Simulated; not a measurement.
CrBr2:

```
Br Cr
1.0
     3.74467   -1.83106    0.00000
     3.74467    1.83106    0.00000
    -0.72685    0.00000    6.46595
Br Cr
2 1
Direct
  0.35423 0.35423 0.76677
  0.64577 0.64577 0.23323
  0.00000 0.00000 0.00000
```

The cell is a database's computed one.

- Program: an electronic-structure code
- Task: single point
- Functional: PBE
- Potentials or basis: built-in PAW
- Cutoff: 420 eV (not typed: the program's choice for these potentials)
- k mesh: 8 × 8 × 4
- Occupations: fermi-dirac, width 0.05 eV
- Spin: collinear spin, ferromagnetic start
- Starting moments: [0.0, 0.0, 3.0] μB

On this cell: pressure -0.2 GPa; largest force 0.136 eV/Å; net moment 4.00 μB per cell; site moments Br -0.02; Cr +3.51 μB; band gap on the k mesh 0.51 eV, indirect (least direct gap 0.71 eV).

The same run follows on a disturbed copy (atoms moved at random, drawn with an rms of 0.05 Å):

```
Br Cr
1.0
     3.74467   -1.83106    0.00000
     3.74467    1.83106    0.00000
    -0.72685    0.00000    6.46595
Br Cr
2 1
Direct
  0.34739 0.34846 0.76629
  0.66592 0.64350 0.23111
  0.00809 0.98737 0.99703
```

Problem. What does the disturbed cell give?

Solution. The energy moves by +4.7 meV/atom; pressure -0.6 GPa; largest force 0.356 eV/Å; net moment 4.00 μB per cell; site moments Br -0.02; Cr +3.50 μB; band gap on the k mesh 0.46 eV, indirect (least direct gap 0.61 eV).

Forces on the atoms (eV/Å):
```
Br   0.088 -0.159  0.133
Br  -0.188  0.020 -0.301
Cr   0.101  0.139  0.169
```

Stress tensor (GPa, compression positive):
```
-0.43  0.23 -0.70
 0.23 -0.81  0.46
-0.70  0.46 -0.60
```


A k mesh can miss the band edges.

Of two timed runs behind this (PBE single point; inputs of 3 atoms), the shorter took 16 s of wall time and the longer 46 s, on one thread of Intel Xeon at 2.3 GHz. Launch command: `dft run input.yaml --threads 1 --pin off --max-ram 3584MiB --backend cpu --events-out ev --progress --plain --runs-dir out`. The hosts were shared with other jobs. The program was a development build.
